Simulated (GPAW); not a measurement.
Write an ASE script for GPAW 26.7.0 that does the following.

* Task: dielectric tensor
* Functional: PBE
* Potentials or basis: GPAW PAW data sets (gpaw-data 1.2.1)
* Cutoff: 550 eV
* Basis: pw
* k mesh: 6 × 6 × 5
* Occupations: fermi-dirac, width 0.001 eV
* Spin: no spin polarisation
* Response ecut: 80 eV
* Kernel: ALDA
* Maxiter: 150
* Response k mesh: 6 × 6 × 5
* Response bands: 60
* Kernels: ["ALDA"]
* Coarser k mesh: 6 × 6 × 5

The structure of PbO (Litharge) lies in POSCAR:

```
PbO
1.0
    3.9900000000      0.0000000000      0.0000000000
    0.0000000000      3.9900000000      0.0000000000
    0.0000000000      0.0000000000      5.0100000000
Pb O
2 2
Direct
    0.5000000000      0.0000000000      0.7600000000
    0.0000000000      0.5000000000      0.2400000000
    0.5000000000      0.5000000000      0.0000000000
    0.0000000000      0.0000000000      0.0000000000
```

These files were run (other wordings do the same):

run.py

```python
import numpy as np
from ase.dft.bandgap import bandgap
from ase.io import read, write
from gpaw import GPAW, PW
from gpaw.response.df import DielectricFunction

atoms = read('POSCAR')

calc = GPAW(mode=PW(550),
            xc='PBE',
            kpts={'size': (6, 6, 5), 'gamma': True},
            occupations={'name': 'fermi-dirac', 'width': 0.001},
            nbands=33,
            convergence={'density': 1e-06},
            maxiter=150,
            txt='gpaw.txt')
atoms.calc = calc
energy = atoms.get_potential_energy()
calc.write('gs.gpw')
write('result.traj', atoms)
print(f'Energy: {energy:.6f} eV')
print('Fermi level:', round(calc.get_fermi_level(), 4), 'eV')
print(f'Gap: {bandgap(calc)[0]:.4f} eV, direct: {bandgap(calc, direct=True)[0]:.4f} eV')

for size in [(6, 6, 5)]:
    name = 'x'.join(str(n) for n in size)
    dense = calc.fixed_density(kpts={'size': size, 'gamma': True},
                               nbands=66, convergence={'bands': 60, 'eigenstates': 1e-7},
                               update_fermi_level=True, txt=f'dense-{name}.txt')
    dense.write(f'{name}.gpw', mode='all')
    df = DielectricFunction(f'{name}.gpw', frequencies=np.array([0.0]), hilbert=False, eta=0.001,
                            ecut=80, nbands=60, intraband=False, txt=f'df-{name}.txt')
    for xc in ['ALDA']:
        for direction in ['x', 'y', 'z', [0, 1, 1], [1, 0, 1], [1, 1, 0]]:
            e0, e = df.get_macroscopic_dielectric_constant(xc=xc, direction=direction)
            print(f'{name} {xc} {direction}: {e0:.4f} without, {e:.4f} with local fields')
```

Potentials or basis: GPAW PAW data sets (gpaw-data 1.2.1), pw.

Launch:

```sh
$ OMP_NUM_THREADS=1 python run.py
```

It gave:

The band gap on the k mesh is 1.12 eV, indirect (least direct gap 2.13 eV) and the electronic dielectric tensor (diagonal) is 6.78, 6.78, 6.19.

Caveat: the long-wavelength limit can be off by a per cent or two; spin-orbit coupling is left out, which as a rule narrows the gap of such compounds by several tenths of an eV; an odd mesh through Γ misses points on the zone boundary, where band edges often lie.

Wall time 3.5 min on 1 thread of Intel(R) Xeon(R) CPU @ 2.60GHz (Ice Lake) (shared host), peak memory 1.6 GiB.
